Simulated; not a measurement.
# B on Si (111), part 2 of 3

Aim: for Si, find where and how strongly B adsorbs.

DFT PBEsol, scalar-relativistic, plane waves, PAW. The steps go on from the part before.

## 4. B at the hollow (nearest Si) site

input.yaml reads:

```yaml
crystal:
  lattice:
    - [3.8417168285, 0.0, 0.0]
    - [-1.9208584143, 3.3270243676, 0.0]
    - [0.0, 0.0, 26.0576844746]
  atoms:
    - { symbol: Si, position: [0.3333333333, 0.6666666667, 0.3261993601] }
    - { symbol: Si, position: [0.0, 0.0, 0.3562936366] }
    - { symbol: Si, position: [0.0, 0.0, 0.4465764664] }
    - { symbol: Si, position: [0.6666666667, 0.3333333333, 0.4759187094] }
    - { symbol: Si, position: [0.6666666667, 0.3333333333, 0.5684833007] }
    - { symbol: Si, position: [0.3333333333, 0.6666666667, 0.5943515509] }
    - { symbol: B, position: [0.0, 0.0, 0.5575102114], spin: 1.0 }
basis:
  ecutwfc: 420
kpoints:
  mp_grid: { grid: [9, 9, 1] }
hamiltonian:
  xc: pbesol
scf:
  occupations: { method: gaussian, width: 0.05 }
output:
  forces: true
  eigenvalues: true
  populations: true
  write_density: true
  write_potential: true
  elf: true
  volumetric_format: npy
magnetization:
  spin_polarized: true
relax:
  adjacent_minimum: "off"
  f_tol: 0.03
  max_steps: 70
  constraints: [{ sites: [0, 1, 2] }]
efield:
  axis: 3
  dipole_correction: true
  ramp_width: 0.04
```

Run with:

```console
> dft run input.yaml --threads 1 --pin off --max-ram 2560MiB --backend cpu --events-out ev --progress --plain --runs-dir out
```

The log of the run:

```text
Warning: RAYON_NUM_THREADS=1 ignored (pool sized by the plan → 1); use --threads N
[... 7 set-up lines as earlier in the session ...]
Crystal: 7 atoms, lattice volume = 333.056 Å³
Basis set: ecut = 420 eV, 6519 PW (Γ), exchange–correlation on 54×54×360 points (8 copies of the dense FFT grid, shifted against one another)
Bands: 21, of which v1, the nominal top of the filled ones, is band 14 counted from 1 (13 counted from 0)
[... 1 set-up line as earlier in the session ...]
k-points: 12 of 81 (time reversal used)
[... 8 set-up lines as earlier in the session ...]
Starting moments: Σ|m| = 1 μB on 1 of 7 sites
[... 2 set-up lines as earlier in the session ...]
SCF iter   1: F=—  HF=-3877.445116 eV  |F-HF|=—  |Δ(HF+E_count)|=         —  Δρ=1.55e-2 (↑1.25e-2 ↓1.55e-2)  dr2=9.44e0  dr2_m=5.50e-2  M=0.480 μB ∫|m|=0.483 μB  β_m=0.30  ethr=3.10e-3  p=0.000 e·Å  D=6.04e-9 V/Å  ΔV_dip=-0.00 eV  dr2_dipole=1.96e0  V_vac-E_F(+/−)=6.58/6.58 eV  ⟨swp⟩=9.9  Hψ=3886  notcnv=0
efield: sawtooth ramp at fractional position 0.9403 (placed from the atoms, in the widest stretch of the axis that holds none; the zero of the levels goes with the place), width 0.0400; the density the first Hamiltonian is built on has a dipole p = 0.000 e·Å; the dipole correction subtracts the counter field D = 6.04e-9 V/Å, which shifts the + side's vacuum level by -0.00 eV against the − side's; the planar-averaged density in the ramp window peaks in size at 1.3e-8 e/Å³
preconditioner: auto → none  [insulator: Δε(μ)=0.069 eV  Ē_g=7.876 eV  σ=0.050 eV  W_gap=0.53  n_scr=14 (ndim 8)  ℏωp=10.6 eV  f_vac=0.554  D(μ)=2.75/eV (n_scr^D=10)  ε∞_Penn≈2.8]
SCF iter   2: F=—  HF=-3902.607407 eV  |F-HF|=—  |Δ(HF+E_count)|=    2.52e1  Δρ=3.61e-2 (↑3.61e-2 ↓3.13e-2)  dr2=8.55e2  dr2_m=7.32e-2  M=0.282 μB ∫|m|=0.285 μB  β_m=0.30  ethr=3.10e-3  p=-0.806 e·Å  D=-4.38e-1 V/Å  ΔV_dip=11.41 eV  dr2_dipole=4.40e2  V_vac-E_F(+/−)=10.51/-0.90 eV  ⟨swp⟩=12.6  Hψ=3508  notcnv=0  defer=75  κ⁻¹=1.0e0(r=1)
preconditioner: auto → LDOS  [metal: Δε(μ)=0.012 eV  Ē_g=7.682 eV  σ=0.050 eV  W_gap=0.13  n_scr=14 (ndim 8)  ℏωp=10.6 eV  f_vac=0.562  D(μ)=6.29/eV (n_scr^D=14)]
spin=Collinear: LDOS preconditioning applied to the charge; magnetization (m = ρ↑ − ρ↓) channel mixes plain (no charge-response kernel on spin).
SCF iter   3: F=—  HF=-3876.839013 eV  |F-HF|=—  |Δ(HF+E_count)|=    2.58e1  Δρ=9.07e-3 (↑8.30e-3 ↓9.07e-3)  dr2=1.26e0  dr2_m=3.31e-2  M=0.259 μB ∫|m|=0.279 μB  β_m=0.30  ethr=3.10e-3  p=0.025 e·Å  D=1.39e-2 V/Å  ΔV_dip=-0.36 eV  dr2_dipole=8.29e-2  V_vac-E_F(+/−)=5.84/6.20 eV  ⟨swp⟩=7.3  Hψ=2848  notcnv=0  defer=57  κ⁻¹=1.7e-4(r=2)
SCF iter   4: F=—  HF=-3876.619635 eV  |F-HF|=—  |Δ(HF+E_count)|=   2.19e-1  Δρ=5.10e-3 (↑4.53e-3 ↓5.10e-3)  dr2=4.95e-1  dr2_m=2.02e-2  M=0.256 μB ∫|m|=0.276 μB  β_m=0.30  ethr=3.10e-3  p=0.052 e·Å  D=2.80e-2 V/Å  ΔV_dip=-0.73 eV  dr2_dipole=1.37e-1  V_vac-E_F(+/−)=4.99/5.72 eV  ⟨swp⟩=2.7  Hψ=810  notcnv=0  defer=52  κ⁻¹=5.2e-5(r=3)
SCF iter   5: F=—  HF=-3876.575866 eV  |F-HF|=—  |Δ(HF+E_count)|=   4.38e-2  Δρ=3.19e-3 (↑3.19e-3 ↓2.77e-3)  dr2=1.18e-1  dr2_m=1.33e-2  M=0.221 μB ∫|m|=0.238 μB  β_m=0.30  ethr=1.83e-3  p=0.046 e·Å  D=2.49e-2 V/Å  ΔV_dip=-0.65 eV  dr2_dipole=5.97e-4  V_vac-E_F(+/−)=4.87/5.51 eV  ⟨swp⟩=1.7  Hψ=548  notcnv=0  defer=52  κ⁻¹=1.2e-5(r=4)
SCF iter   6: F=—  HF=-3876.577191 eV  |F-HF|=—  |Δ(HF+E_count)|=   1.33e-3  Δρ=2.37e-3 (↑2.37e-3 ↓1.65e-3)  dr2=1.30e-1  dr2_m=8.55e-3  M=0.210 μB ∫|m|=0.221 μB  β_m=0.30  ethr=4.38e-4  p=0.021 e·Å  D=1.14e-2 V/Å  ΔV_dip=-0.30 eV  dr2_dipole=3.67e-2  V_vac-E_F(+/−)=4.97/5.26 eV  ⟨swp⟩=4.2  Hψ=916  notcnv=0  defer=54  κ⁻¹=7.1e-7(r=5)
SCF iter   7: F=—  HF=-3876.579188 eV  |F-HF|=—  |Δ(HF+E_count)|=   2.00e-3  Δρ=1.56e-3 (↑1.56e-3 ↓1.32e-3)  dr2=1.07e-2  dr2_m=5.34e-3  M=0.208 μB ∫|m|=0.217 μB  β_m=0.30  ethr=4.38e-4  p=0.018 e·Å  D=9.56e-3 V/Å  ΔV_dip=-0.25 eV  dr2_dipole=6.44e-5  V_vac-E_F(+/−)=4.90/5.15 eV  ⟨swp⟩=1.1  Hψ=485  notcnv=0  defer=53  κ⁻¹=2.3e-7(r=6)
SCF iter   8: F=—  HF=-3876.583352 eV  |F-HF|=—  |Δ(HF+E_count)|=   4.16e-3  Δρ=1.11e-3 (↑1.09e-3 ↓1.11e-3)  dr2=2.74e-3  dr2_m=3.49e-3  M=0.205 μB ∫|m|=0.211 μB  β_m=0.99  ethr=3.97e-5  p=0.007 e·Å  D=3.66e-3 V/Å  ΔV_dip=-0.10 eV  dr2_dipole=2.02e-4  V_vac-E_F(+/−)=4.88/4.97 eV  ⟨swp⟩=2.9  Hψ=803  notcnv=0  defer=55
Mixer restart at iter 8: flushing history
spin-set hold released at iteration 8 (site moments contracting): the magnetisation degrees of freedom join the quasi-Newton model from the next iteration; the mixer history was flushed
SCF iter   9: F=—  HF=-3876.590228 eV  |F-HF|=—  |Δ(HF+E_count)|=   6.88e-3  Δρ=4.92e-4 (↑4.92e-4 ↓4.74e-4)  dr2=1.95e-3  dr2_m=6.03e-4  M=0.205 μB ∫|m|=0.205 μB  β_m=0.41  ethr=1.01e-5  p=0.006 e·Å  D=3.17e-3 V/Å  ΔV_dip=-0.08 eV  dr2_dipole=1.39e-4  V_vac-E_F(+/−)=4.87/4.95 eV  ⟨swp⟩=2.0  Hψ=813  notcnv=0  defer=53
density mixer auto → msr1: a metal under ldos (density of states about μ 0.87 of a free-electron gas's, 14 screened modes)
SCF iter  10: F=—  HF=-3876.591974 eV  |F-HF|=—  |Δ(HF+E_count)|=   1.75e-3  Δρ=3.36e-4 (↑3.36e-4 ↓2.65e-4)  dr2=8.24e-4  dr2_m=2.49e-4  M=0.227 μB ∫|m|=0.227 μB  β_m=0.71  ethr=7.20e-6  p=0.004 e·Å  D=2.30e-3 V/Å  ΔV_dip=-0.06 eV  dr2_dipole=3.37e-5  V_vac-E_F(+/−)=4.86/4.92 eV  ⟨swp⟩=2.0  Hψ=786  notcnv=0  defer=53
SCF iter  11: F=—  HF=-3876.593820 eV  |F-HF|=—  |Δ(HF+E_count)|=   1.85e-3  Δρ=2.98e-4 (↑2.87e-4 ↓2.98e-4)  dr2=2.87e-4  dr2_m=2.58e-4  M=0.309 μB ∫|m|=0.312 μB  β_m=0.85  ethr=3.05e-6  p=0.001 e·Å  D=6.39e-4 V/Å  ΔV_dip=-0.02 eV  dr2_dipole=1.38e-4  V_vac-E_F(+/−)=4.84/4.86 eV  ⟨swp⟩=2.2  Hψ=824  notcnv=0  defer=53
SCF iter  12: F=—  HF=-3876.594806 eV  |F-HF|=—  |Δ(HF+E_count)|=   9.86e-4  Δρ=2.91e-4 (↑2.51e-4 ↓2.91e-4)  dr2=4.82e-4  dr2_m=2.22e-4  M=0.340 μB ∫|m|=0.344 μB  β_m=0.92  ethr=1.06e-6  p=0.000 e·Å  D=3.92e-5 V/Å  ΔV_dip=-0.00 eV  dr2_dipole=2.51e-4  V_vac-E_F(+/−)=4.85/4.85 eV  ⟨swp⟩=2.2  Hψ=765  notcnv=0  defer=53
SCF iter  13: F=—  HF=-3876.596493 eV  |F-HF|=—  |Δ(HF+E_count)|=   1.69e-3  Δρ=1.30e-4 (↑1.04e-4 ↓1.30e-4)  dr2=1.70e-4  dr2_m=2.69e-5  M=0.370 μB ∫|m|=0.383 μB  β_m=0.83  ethr=1.06e-6  p=-0.002 e·Å  D=-1.12e-3 V/Å  ΔV_dip=0.03 eV  dr2_dipole=8.35e-6  V_vac-E_F(+/−)=4.87/4.84 eV  ⟨swp⟩=3.5  Hψ=1062  notcnv=0  defer=53
SCF iter  14: F=—  HF=-3876.596624 eV  |F-HF|=—  |Δ(HF+E_count)|=   1.30e-4  Δρ=5.85e-5 (↑5.58e-5 ↓5.85e-5)  dr2=1.62e-5  dr2_m=9.44e-6  M=0.379 μB ∫|m|=0.400 μB  β_m=0.92  ethr=6.29e-7  p=-0.003 e·Å  D=-1.75e-3 V/Å  ΔV_dip=0.05 eV  dr2_dipole=7.17e-6  V_vac-E_F(+/−)=4.88/4.84 eV  ⟨swp⟩=3.1  Hψ=964  notcnv=0  defer=53
SCF iter  15: F=—  HF=-3876.596626 eV  |F-HF|=—  |Δ(HF+E_count)|=   2.46e-6  Δρ=3.78e-5 (↑3.78e-5 ↓3.60e-5)  dr2=3.10e-6  dr2_m=4.03e-6  M=0.373 μB ∫|m|=0.391 μB  β_m=0.90  ethr=6.01e-8  p=-0.003 e·Å  D=-1.62e-3 V/Å  ΔV_dip=0.04 eV  dr2_dipole=3.36e-7  V_vac-E_F(+/−)=4.88/4.83 eV  ⟨swp⟩=26.8  Hψ=7025  notcnv=0
SCF iter  16: F=—  HF=-3876.596648 eV  |F-HF|=—  |Δ(HF+E_count)|=   2.13e-5  Δρ=1.67e-5 (↑1.57e-5 ↓1.67e-5)  dr2=3.09e-7  dr2_m=7.79e-7  M=0.377 μB ∫|m|=0.399 μB  β_m=0.91  ethr=1.15e-8  p=-0.003 e·Å  D=-1.88e-3 V/Å  ΔV_dip=0.05 eV  dr2_dipole=7.78e-8  V_vac-E_F(+/−)=4.88/4.83 eV  ⟨swp⟩=17.4  Hψ=5635  notcnv=0
SCF iter  17: F=—  HF=-3876.596651 eV  |F-HF|=—  |Δ(HF+E_count)|=   3.35e-6  Δρ=2.40e-6 (↑2.06e-6 ↓2.40e-6)  dr2=2.97e-8  dr2_m=1.31e-8  M=0.376 μB ∫|m|=0.397 μB  β_m=0.92  ethr=1.14e-9  p=-0.003 e·Å  D=-1.86e-3 V/Å  ΔV_dip=0.05 eV  dr2_dipole=4.41e-9  V_vac-E_F(+/−)=4.88/4.83 eV  ⟨swp⟩=14.0  Hψ=4657  notcnv=0
SCF iter  18: F=-3876.596651 eV  HF=-3876.596651 eV  |F-HF|=4.07e-9  |Δ(HF+E_count)|=   8.26e-8  Δρ=6.96e-7 (↑4.43e-7 ↓6.96e-7)  dr2=1.00e-8  dr2_m=7.24e-10  M=0.376 μB ∫|m|=0.397 μB  ethr=1.10e-10  p=-0.003 e·Å  D=-1.86e-3 V/Å  ΔV_dip=0.05 eV  dr2_dipole=3.04e-9  V_vac-E_F(+/−)=4.88/4.83 eV  ⟨swp⟩=10.2  Hψ=3355  notcnv=0
SCF 1 converged in 18 iterations: F = -3876.596651 eV  dr2 = 1.00e-8
relax step   1: F+E_penalty+E_count = -3876.59665094 eV  Δ(F+E_penalty+E_count) = +0.000e0 eV  max|allowed force component| = 1.047e0 eV/Å  Δτ_max = 0.0000 Å  (18 SCF iters, dr2 threshold 2.25e-5 eV, accepted)
[... from here on, the SCF cycles and remarks between the steps are left out ...]
relax step   2: F+E_penalty+E_count = -3876.72733080 eV  Δ(F+E_penalty+E_count) = -1.307e-1 eV  max|allowed force component| = 1.055e0 eV/Å  Δτ_max = 0.1113 Å  (8 SCF iters, dr2 threshold 6.85e-5 eV, accepted)
relax step   3: F+E_penalty+E_count = -3876.99115383 eV  Δ(F+E_penalty+E_count) = -2.638e-1 eV  max|allowed force component| = 9.372e-1 eV/Å  Δτ_max = 0.1951 Å  (13 SCF iters, dr2 threshold 6.96e-5 eV, accepted)
relax step   4: F+E_penalty+E_count = -3877.22579523 eV  Δ(F+E_penalty+E_count) = -2.346e-1 eV  max|allowed force component| = 8.565e-1 eV/Å  Δτ_max = 0.1947 Å  (8 SCF iters, dr2 threshold 1.00e-4 eV, accepted)
relax step   5: F+E_penalty+E_count = -3877.36736584 eV  Δ(F+E_penalty+E_count) = -1.416e-1 eV  max|allowed force component| = 5.027e-1 eV/Å  Δτ_max = 0.1950 Å  (8 SCF iters, dr2 threshold 1.00e-4 eV, accepted)
relax step   6: F+E_penalty+E_count = -3877.43739902 eV  Δ(F+E_penalty+E_count) = -7.003e-2 eV  max|allowed force component| = 2.777e-1 eV/Å  Δτ_max = 0.2000 Å  (8 SCF iters, dr2 threshold 8.70e-5 eV, accepted)
relax step   7: F+E_penalty+E_count = -3877.45136700 eV  Δ(F+E_penalty+E_count) = -1.397e-2 eV  max|allowed force component| = 1.856e-1 eV/Å  Δτ_max = 0.1537 Å  (7 SCF iters, dr2 threshold 2.35e-5 eV, accepted)
relax step   8: F+E_penalty+E_count = -3877.45558044 eV  Δ(F+E_penalty+E_count) = -4.213e-3 eV  max|allowed force component| = 8.689e-2 eV/Å  Δτ_max = 0.0832 Å  (7 SCF iters, dr2 threshold 1.05e-5 eV, accepted)
relax step   9: F+E_penalty+E_count = -3877.45699623 eV  Δ(F+E_penalty+E_count) = -1.416e-3 eV  max|allowed force component| = 1.387e-2 eV/Å  Δτ_max = 0.0215 Å  (7 SCF iters, dr2 threshold 1.66e-6 eV, accepted)
relax step  10: F+E_penalty+E_count = -3877.45699623 eV  Δ(F+E_penalty+E_count) = -3.278e-9 eV  max|allowed force component| = 1.389e-2 eV/Å  Δτ_max = 0.0000 Å  (2 SCF iters, accepted)
WARN: The output density's exchange-correlation potential varies sharply where the density is thin. Do not read a vacuum level from v_tot or v_xc, or from such a field of the output density. On a cell that repeats whose density bears no net charge and no dipole along the vacuum's axis use v_es (v_loc + v_h of the components); under efield.dipole_correction with no amplitude use v_es + v_field, which holds any external_charges[].barrier, or the levels of the report's work_function block, which leave it out; under a non-zero efield.amplitude the vacuum is tilted and has no level; on a cell that repeats and bears such a dipole with no correction it is tilted too, and efield.dipole_correction with no amplitude gives each side of its ramp a level where efield: is served; in a cell that repeats whose density bears a net charge (total_charge, or a fill off its count) it is curved and has none; of a slab under crystal.periodic whose density bears no net charge use v_es, which has a level on each side, short of where the two are joined; of another it falls or rises all the way out and has none; of a slab beside external_charges read slab_vacuum_level instead, which it has where they leave it neutral. The grid or the basis barely resolves most such structure, and the values can differ between equally converged runs; as a rule a tighter scf.convergence.dr2_threshold does not remove it. Where the density itself ripples (under the LDA too) a higher basis.ecutwfc lessens it. The files hold the spikes' plane waves up to the density's cutoff. Files: v_tot_of_output_density and the like, and their columns of v_z.tsv (output.write_potential); v_xc_of_output_density and the like, and their columns of v_comp_z.tsv (output.write_potential_components). Measured: with its Gaussian average of σ = 0.25 Å subtracted twice, the exchange-correlation potential is over 0.1 eV at 17 of the grid points where the equally averaged density (valence and model cores) is under 1e-3 e/Å³, and 0.178 eV at the most among them, at an averaged density of 2.4e-9 e/Å³. The input density's (outcome.potential() and, of a run that writes arrays, v_tot and v_xc) is over 0.1 eV, so measured, at 11 points of its own thin density, 0.258 eV at the most. See output.write_potential in the manual, Limitations
SCF converged after 2 iterations
Stability not checked: this state was not tested for a lower state beside it, because the mixer in use, unlike msr1, does not test its closes by its own steps (another_mixer; see scf.mixing.algorithm and scf.lower_state_search)
Magnetization: 0.6975 μB (13.8488 up, 13.1512 down)
Absolute magnetization: 0.8460 μB (∫|ρ↑−ρ↓|, with the PAW one-centre terms)
Spin contamination: 0.0820 ħ² per cell (⟨S²⟩ above its minimum at these occupations)
Per-site moments (μB) at R_I (Å): [(0.18960847685082072, 0.9704316149313849), (0.026305163391500505, 0.9704316149313849), (0.042994316215857635, 0.96776963652908), (0.015329726057865221, 0.96776963652908), (0.00493557127672411, 0.9689387039950283), (-0.011284772649924144, 0.9345308733359824), (-0.008918236389976504, 0.9345308733359824)]
Free energy (F): -3877.456996 eV
Harris-Foulkes:  -3877.456996 eV  (|F-HF|=5.26e-9)
Internal energy: -3877.454441 eV  (E = F + TS)
E sigma→0 (E₀):  -3877.455719 eV
Entropy (-TS):   -0.002555 eV (-0.365 meV/atom)
Fermi energy:    -0.381710 eV
Dipole field:    D = 0.001197 V/Å  (p = 0.002203 e·Å, saw-weighted, corrected)
Work function:   Φ+ = 4.6614 eV   Φ− = 4.6926 eV
Levels:          The Fermi level and band energies are counted from a zero that moves with the ramp; work functions are not
--- Per-component energies (eV) ---
  E_band       = -148.589114
  E_kinetic    = 279.000560
  E_local      = -8959.264317  (includes V_loc(G=0)·N_el)
  E_nonlocal   = 167.282417
  E_hartree    = 4346.721412
  E_xc         = -355.759850
  E_vxc        = -313.280337  (∫ρ·V_xc dr)
  E_paw        = -3067.271802  (= ΣΔE_a)
  E_vpaw       = -15.747100  (= ΣTr[D̂ρ^β])
  E_aug_tail   = 0.000036  (compensation charges beyond the density's cutoff)
  E_efield     = 0.000001  (sawtooth field / dipole correction)
  E_vefield    = -0.015872  (∫n·V_field dr)
  E_ewald      = 3711.633025
  E_core_change = 0.204075  (= ΣΔE_core)
  E_smearing   = -0.002555  (= −TS)
  E_closure    = -0.000000  (closes the sum)
  Σ components = -3877.456996   (vs F -3877.456996, Δ=0.00e0)
--- Forces (eV/Å), atoms counted from 1 ---
  atom   1  Si     0.00000000     0.00000000     0.52174028
  atom   2  Si    -0.00000000    -0.00000000    -0.61831293
  atom   3  Si     0.00000000     0.00000000     0.10870095
  atom   4  Si     0.00000000    -0.00000000    -0.01388705
  atom   5  Si     0.00000000     0.00000000    -0.00414487
  atom   6  Si    -0.00000000    -0.00000000     0.00180926
  atom   7  B      0.00000000     0.00000000     0.00409779
  max |Σ_I F_I| component: 3.43e-6 eV/Å
--- Band table (eV; the first three rows and the last of 24) ---
  k-point 0 ↑: bands = ["-13.0919", "-11.9648", "-10.7823", "-7.2379", "-5.1174", "-2.6629", "-2.4957", "-2.4957", "-1.5575", "-1.5575", "-1.0882", "-1.0882", "-0.6553", "-0.6553", "-0.5008", "0.6839", "1.1235", "1.7850", "2.2338", "2.4802", "2.4802"]
  k-point 1 ↑: bands = ["-12.9431", "-11.8215", "-10.6395", "-7.1564", "-5.0589", "-3.7784", "-3.1502", "-2.7346", "-2.4054", "-1.7534", "-1.7107", "-1.2861", "-1.0028", "-0.3780", "-0.1637", "1.3743", "1.7975", "2.1645", "2.4538", "2.7450", "2.8251"]
  k-point 2 ↑: bands = ["-12.4987", "-11.3984", "-10.2199", "-7.0520", "-5.6861", "-4.9284", "-4.0268", "-3.9544", "-3.3870", "-2.3327", "-2.2836", "-1.7343", "-1.4397", "-0.5694", "1.2422", "1.3008", "1.6426", "1.9445", "2.7611", "3.3897", "3.5003"]
  k-point 11 ↓: bands = ["-9.6572", "-9.1295", "-9.1129", "-8.6553", "-7.9305", "-7.5229", "-7.0876", "-4.7448", "-4.5428", "-3.6039", "-3.0960", "-1.8312", "-1.5731", "-0.1903", "1.1970", "2.4506", "2.7991", "3.0660", "3.0739", "3.2766", "3.5830"]
--- Relaxed structure (10 steps of the walk, 10 accepted, 0 SCFs on fresh bases) ---
  F+E_penalty+E_count = -3877.45699623 eV   max|allowed force component| = 1.389e-2 eV/Å
  atoms:
    - { symbol: Si, position: [0.33333333333333326, 0.6666666666666665, 0.3261993601] }
    - { symbol: Si, position: [0.0, 0.0, 0.3562936366] }
    - { symbol: Si, position: [0.0, 0.0, 0.44657646640000004] }
    - { symbol: Si, position: [0.6666666666666667, 0.33333333333333326, 0.47591942234603296] }
    - { symbol: Si, position: [0.6666666666666667, 0.33333333333333326, 0.5660633610756954] }
    - { symbol: Si, position: [0.3333333333333333, 0.6666666666666665, 0.6150420256603317] }
    - { symbol: B, position: [2.3082970495935717e-17, -5.7707426240590336e-18, 0.5973294440365607] }
--- Löwdin populations: 7 sites ---
  site symbol       q [e]    m [muB]
     0     Si      3.9543     0.6183
     1     Si      3.9694     0.0018
     2     Si      3.9245     0.0872
     3     Si      3.9902     0.0331
     4     Si      3.6191     0.0078
     5     Si      3.5681    -0.0382
     6      B      3.6108    -0.0212
  spilling = 0.013464 (of n_electrons = 27.000000)
```

It took 8.8 min on 1 thread of Intel Xeon at 2.50GHz (Skylake/Cascade Lake), shared host; peak memory 0.6 GiB.

Step by step:

```csv
step,energy from step 1 (eV/cell),largest force component (eV/Å)
1,0.0000,1.0470
2,-0.1307,1.0554
3,-0.3945,0.9372
4,-0.6291,0.8565
5,-0.7707,0.5027
6,-0.8407,0.2777
7,-0.8547,0.1856
8,-0.8589,0.0869
9,-0.8603,0.0139
10,-0.8603,0.0139
```

Step 1 is the start.

This gives work function 4.66 eV (top face), 4.69 eV (bottom face).

Plane-averaged electrostatic potential energy of an electron across the slab, counted from the Fermi level:

(z (Å), V (eV)): (2.61, 4.69), (2.90, 4.69), (3.47, 4.69), (3.76, 4.69), (4.05, 4.69), (4.63, 4.69), (4.92, 4.69), (5.50, 4.68), (5.79, 4.66), (6.08, 4.63), (6.66, 4.41), (6.95, 4.10), (7.24, 3.44), (7.82, -0.66), (8.11, -4.92), (8.69, -10.88), (8.98, -11.49), (9.26, -9.72), (9.84, -2.52), (10.13, 0.97), (10.42, 2.09), (11.00, -1.63), (11.29, -6.01), (11.58, -9.43), (12.16, -11.71), (12.45, -9.50), (13.03, -1.76), (13.32, 1.25), (13.61, 2.03), (14.19, -2.44), (14.48, -6.45), (14.77, -8.95), (15.35, -11.93), (15.63, -13.34), (15.92, -12.31), (16.50, -3.93), (16.79, 0.37), (17.37, 3.75), (17.66, 4.25), (17.95, 4.48), (18.53, 4.63), (18.82, 4.65), (19.11, 4.65), (19.69, 4.66), (19.98, 4.66), (20.56, 4.66), (20.85, 4.66), (21.14, 4.66), (21.71, 4.66), (22.00, 4.66)

Per atom:

```tsv
atom	moment in the atom's sphere (μB)	Löwdin electrons
Si1	0.19	3.95
Si2	0.03	3.97
Si3	0.04	3.92
Si4	0.02	3.99
Si5	0.00	3.62
Si6	-0.01	3.57
B7	-0.01	3.61
```

The Löwdin counts miss 0.36 of the 27 electrons, which the atomic orbitals do not span, so they are no charges.

Density in a lattice plane of the grid's cell (edges 3.84 and 26.06 Å, at 0.000 of the third edge), which holds Si and B.

Ten even steps from '0' (0.00 e/Å³) to '9' (0.57 e/Å³):
```
000000
000000
000000
000000
000000
000000
111111
595559
222322
112221
065356
951015
165356
111211
000000
000000
000000
000000
000000
000000
```
Columns run along the first of these edges and rows up along the second, over one cell in 6 and 20 even steps from the bottom left corner. Atoms in the plane (fractional): Si at (0.00, 0.36), Si at (0.00, 0.45), B at (0.00, 0.60).

ELF in the same plane.

Ten even steps from '0' (0.00) to '9' (0.93):
```
000000
000000
000000
000000
000000
000000
644544
066666
434543
234443
568586
982028
468586
236663
001310
000000
000000
000000
000000
000000
```
Columns run along the first of these edges and rows up along the second, over one cell in 6 and 20 even steps from the bottom left corner. Atoms in the plane (fractional): Si at (0.00, 0.36), Si at (0.00, 0.45), B at (0.00, 0.60).

Both are smooth fields of the valence electrons: close to the nuclei they are not physical.

Spin density (up less down) in a lattice plane of the grid's cell (edges 3.84 and 26.06 Å, at 0.000 of the third edge), which holds Si and B.

Values in e/Å³, 12 rows by 6 columns:
```
 0.00  0.00  0.00  0.00  0.00  0.00
 0.00  0.00  0.00  0.00  0.00  0.00
 0.00  0.00  0.00  0.00  0.00  0.00
 0.00  0.00  0.00  0.00  0.00  0.00
-0.01  0.00  0.00  0.00  0.00  0.00
 0.00  0.00  0.00  0.00  0.00  0.00
 0.05  0.02  0.00  0.00  0.00  0.02
 0.00  0.00  0.00  0.00  0.00  0.00
 0.00  0.00  0.00  0.00  0.00  0.00
 0.00  0.00  0.00  0.00  0.00  0.00
 0.00  0.00  0.00  0.00  0.00  0.00
 0.00  0.00  0.00  0.00  0.00  0.00
```
Columns run along the first of these edges and rows up along the second, over one cell in 6 and 12 even steps from the bottom left corner. Atoms in the plane (fractional): Si at (0.00, 0.36), Si at (0.00, 0.45), B at (0.00, 0.60).

The highest ELF values outside the cores: 0.95 on the Si–Si line, 1.0 Å from Si; 0.77 beside B, off the lines to its neighbours, 0.9 Å from B.

(Continued in part 3 of 3.)
